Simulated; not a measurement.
**CaCo2As2: from the listed structure to its properties**

The task, for CaCo2As2: find the equilibrium cell and compute bands, density of states and charges.

Method: DFT r2SCAN, scalar-relativistic, plane waves, PAW.

**The experiment to reproduce.**

From “Crystallographic, Electronic, Thermal and Magnetic Properties of Single-Crystal SrCo2As2”, 2013, arxiv:1306.5222, for a bulk crystal of CaCo2As2: lattice constant a 3.9831 ± 0.0002 Å; lattice constant c 10.2732 ± 0.0006 Å.

The runs below are set against these values where they give the same quantity.

## Step 1: The structure to begin with

It takes space group I4/mmm (No. 139, tetragonal). Conventional cell: a = 4.009 Å, b = 4.009 Å, c = 10.094 Å, α = 90.00°, β = 90.00°, γ = 90.00°. Ca (site symmetry 4/mmm) is surrounded by 8 As at 3.15 Å and 8 Co at 3.22 Å. Around Co (site symmetry -4m2) lie 4 As at 2.31 Å. As (site symmetry 4mm) is surrounded by 4 Co at 2.31 Å and 1 As at 2.76 Å and 4 Ca at 3.15 Å.

As a file:

```
CELL_PARAMETERS angstrom
-2.00436 2.00436 5.04701
2.00436 -2.00436 5.04701
2.00436 2.00436 -5.04701
ATOMIC_POSITIONS crystal
Ca 0.00000 0.00000 0.00000
Co 0.75000 0.25000 0.50000
Co 0.25000 0.75000 0.50000
As 0.36348 0.36348 0.00000
As 0.63652 0.63652 0.00000
```

The structure comes from the Materials Project (structure only).

## Step 2: Quick check of gap, pressure and forces

Contents of input.yaml:

```yaml
crystal:
  lattice:
    - [-2.0043614094, 2.0043614094, 5.0470084001]
    - [2.0043614094, -2.0043614094, 5.0470084001]
    - [2.0043614094, 2.0043614094, -5.0470084001]
  atoms:
    - { symbol: Ca, position: [0.0, 0.0, 0.0] }
    - { symbol: Co, position: [0.75, 0.25, 0.5], spin: 3.0 }
    - { symbol: Co, position: [0.25, 0.75, 0.5], spin: 3.0 }
    - { symbol: As, position: [0.36348384, 0.36348384, 0.0] }
    - { symbol: As, position: [0.63651616, 0.63651616, 0.0] }
basis:
  ecutwfc: 500
kpoints:
  mp_grid: { grid: [6, 6, 6] }
hamiltonian:
  xc: r2scan
scf:
  occupations: { method: gaussian, width: 0.1 }
  lower_state_search: "off"
output:
  forces: true
  stress: true
  eigenvalues: true
  populations: true
magnetization:
  spin_polarized: true
```

The run is started by

```console
> dft run input.yaml --threads 2 --pin off --max-ram 5120MiB --backend cpu --events-out ev --progress --plain --runs-dir out
```

What it wrote (excerpt; [...] marks lines left out):

```text
[...]
this state was not tested for a lower state beside it, because the mixer in use, unlike msr1, does not test its closes by its own steps (another_mixer; see scf.mixing.algorithm and scf.lower_state_search)
SCF converged after 18 iterations
Magnetization: 1.5200 μB (37.7600 up, 36.2400 down)
Absolute magnetization: 1.8489 μB (∫|ρ↑−ρ↓|, with the PAW one-centre terms)
Spin contamination: 0.0768 ħ² per cell (⟨S²⟩ above its minimum at these occupations)
Per-site moments (μB) at R_I (Å): [(-0.0009049309692864789, 1.3001148950067336), (0.8047786273300062, 0.9522991787606641), (0.8047786273300064, 0.9522991787606641), (0.002350251740475339, 0.9522991787606641), (0.0023502517404752326, 0.9522991787606641)]
Free energy (F): -21816.924122 eV
[...]
E sigma→0 (E₀):  -21816.916761 eV
Entropy (-TS):   -0.014723 eV (-2.945 meV/atom)
Fermi energy:    13.825168 eV
[...]
--- Forces (eV/Å), atoms counted from 1 ---
  atom   1  Ca     0.00000000     0.00000000     0.00000000
  atom   2  Co     0.00000000     0.00000000     0.00000000
  atom   3  Co     0.00000000     0.00000000     0.00000000
  atom   4  As     0.00000000     0.00000000     0.07193411
  atom   5  As     0.00000000    -0.00000000    -0.07193411
[...]
--- Stress (GPa, compression-positive) ---
       -0.377813       0.000000       0.000000
        0.000000      -0.377813       0.000000
        0.000000       0.000000       0.245510
  P = ⅓ Tr σ = -0.1700 GPa (-1.700 kbar)
--- Band table (eV; the first three rows and the last of 60) ---
[...]
--- Löwdin populations: 5 sites ---
  site symbol       q [e]    m [muB]
     0     Ca      8.4145    -0.0135
     1     Co     16.6601     0.7782
     2     Co     16.6601     0.7782
     3     As     15.6673     0.0331
     4     As     15.6673     0.0331
  spilling = 0.012577 (of n_electrons = 74.000000)
```

Wall time 33 s (2 threads of Oxide Virtual Turin-like (Zen 5), shared host); peak memory 0.72 GiB.

Site by site:

```csv
atom,moment in the atom's sphere (μB),Löwdin electrons
Ca1,0.00,8.41
Co2,0.80,16.66
Co3,0.80,16.66
As4,0.00,15.67
As5,0.00,15.67
```

The Löwdin counts miss 0.93 of the 74 electrons, which the atomic orbitals do not span, so they are no charges.

Read-out: pressure -0.2 GPa, largest force 0.07 eV/Å, gap on this mesh none (metal). The gap decides the next run's mesh: 12×12×12 points.

## Step 3: Full relaxation

Contents of input.yaml:

```yaml
crystal:
  lattice:
    - [-2.0043614094, 2.0043614094, 5.0470084001]
    - [2.0043614094, -2.0043614094, 5.0470084001]
    - [2.0043614094, 2.0043614094, -5.0470084001]
  atoms:
    - { symbol: Ca, position: [0.0, 0.0, 0.0] }
    - { symbol: Co, position: [0.75, 0.25, 0.5], spin: 0.89 }
    - { symbol: Co, position: [0.25, 0.75, 0.5], spin: 0.89 }
    - { symbol: As, position: [0.36348384, 0.36348384, 0.0] }
    - { symbol: As, position: [0.63651616, 0.63651616, 0.0] }
basis:
  ecutwfc: 500
kpoints:
  mp_grid: { grid: [12, 12, 12] }
hamiltonian:
  xc: r2scan
scf:
  occupations: { method: gaussian, width: 0.1 }
output:
  forces: true
  stress: true
  eigenvalues: true
  populations: true
magnetization:
  spin_polarized: true
relax:
  adjacent_minimum: "off"
  f_tol: 0.005
  max_steps: 80
  cell: { stress_tol: 0.05 }
```

The run is started by

```console
> dft run input.yaml --threads 2 --pin off --max-ram 5120MiB --backend cpu --events-out ev --progress --plain --runs-dir out
```

What it wrote (excerpt; [...] marks lines left out):

```text
Warning: RAYON_NUM_THREADS=2 ignored (pool sized by the plan → 2); use --threads N
[...]
Pseudopotentials: kind: paw
Pseudopotential: Ca, paw, valence charge 10, recommended cutoff 500 eV (meta_gga), Ca.paw
Pseudopotential: Co, paw, valence charge 17, recommended cutoff 500 eV (meta_gga), Co.paw
Pseudopotential: As, paw, valence charge 15, recommended cutoff 500 eV (meta_gga), As.paw
Functional definition: r2SCAN
[...]
Crystal: 5 atoms, lattice volume = 81.105 Å³
Basis set: ecut = 500 eV, 2091 PW (Γ), FFT grids on a1+a3, a2+a3, a3, exchange–correlation on 120×120×180 points (64 copies of the dense FFT grid, shifted against one another)
Bands: 46, of which v1, the nominal top of the filled ones, is band 37 counted from 1 (36 counted from 0)
Symmetry: 16 space group operations
Space group: I4/mmm (ITA 139), of the structure as read, at distance tolerance 4.3e-5 Å
[...]
  cell:  # Å, volume = 80.9841 Å³
    - [-2.0024771081221524, 2.0024771081221524, 5.048993642822787]
    - [2.0024771081221524, -2.0024771081221524, 5.048993642822787]
    - [2.0024771081221524, 2.0024771081221524, -5.048993642822787]
  atoms:
    - { symbol: Ca, position: [1.7185660677149216e-20, 1.7185660677149198e-20, -2.462228348314503e-35] }
    - { symbol: Co, position: [0.7500000000000001, 0.24999999999999994, 0.5000000000000001] }
    - { symbol: Co, position: [0.24999999999999994, 0.7500000000000001, 0.5000000000000001] }
    - { symbol: As, position: [0.36377214149810544, 0.36377214149810544, -1.8900708200957204e-35] }
    - { symbol: As, position: [0.6362278585018946, 0.6362278585018946, -3.336080923842201e-35] }
--- Löwdin populations: 5 sites ---
  site symbol       q [e]    m [muB]
     0     Ca      8.4134    -0.0120
     1     Co     16.6571     0.8179
     2     Co     16.6571     0.8179
     3     As     15.6704     0.0389
     4     As     15.6704     0.0389
  spilling = 0.012590 (of n_electrons = 74.000000)
```

Run time: 5.3 min. Hardware: 2 threads of Oxide Virtual Turin-like (Zen 5), shared host; peak memory 1.4 GiB.

Relaxation path:

| step | energy from step 1 (eV/cell) | largest force component (eV/Å) | pressure (GPa) | volume (Å³) |
| --- | --- | --- | --- | --- |
| 1 | 0.0000 | 0.0284 | -0.08 | 81.10 |
| 2 | -0.0002 | 0.0016 | 0.02 | 80.98 |
| 3 | -0.0002 | 0.0016 | 0.02 | 80.98 |

Step 1 is the start. Step 3 repeats the geometry before it on a plane-wave basis chosen anew for that cell, so its energy need not be comparable with the rows above.

Lengths and angles in the start's conventional setting:

|  | before | after | change |
| --- | --- | --- | --- |
| a (Å) | 4.009 | 4.005 | -0.1 % |
| b (Å) | 4.009 | 4.005 | -0.1 % |
| c (Å) | 10.094 | 10.098 | 0.0 % |
| volume (Å³/atom) | 16.22 | 16.20 | -0.1 % |
| shortest distance (Å) | 2.309 | 2.309 | 0.0 % |
| space group (0.01 Å) | I4/mmm | I4/mmm | same |

The run keeps the 16 symmetry operations of the start, so it could not have lowered the symmetry.

By site:

```
atom  moment in the atom's sphere (μB)  Löwdin electrons
 Ca1                              0.00              8.41
 Co2                              0.84             16.66
 Co3                              0.84             16.66
 As4                              0.00             15.67
 As5                              0.00             15.67
```

The Löwdin counts miss 0.93 of the 74 electrons, which the atomic orbitals do not span, so they are no charges.

(Part 1 of 2 ends here.)
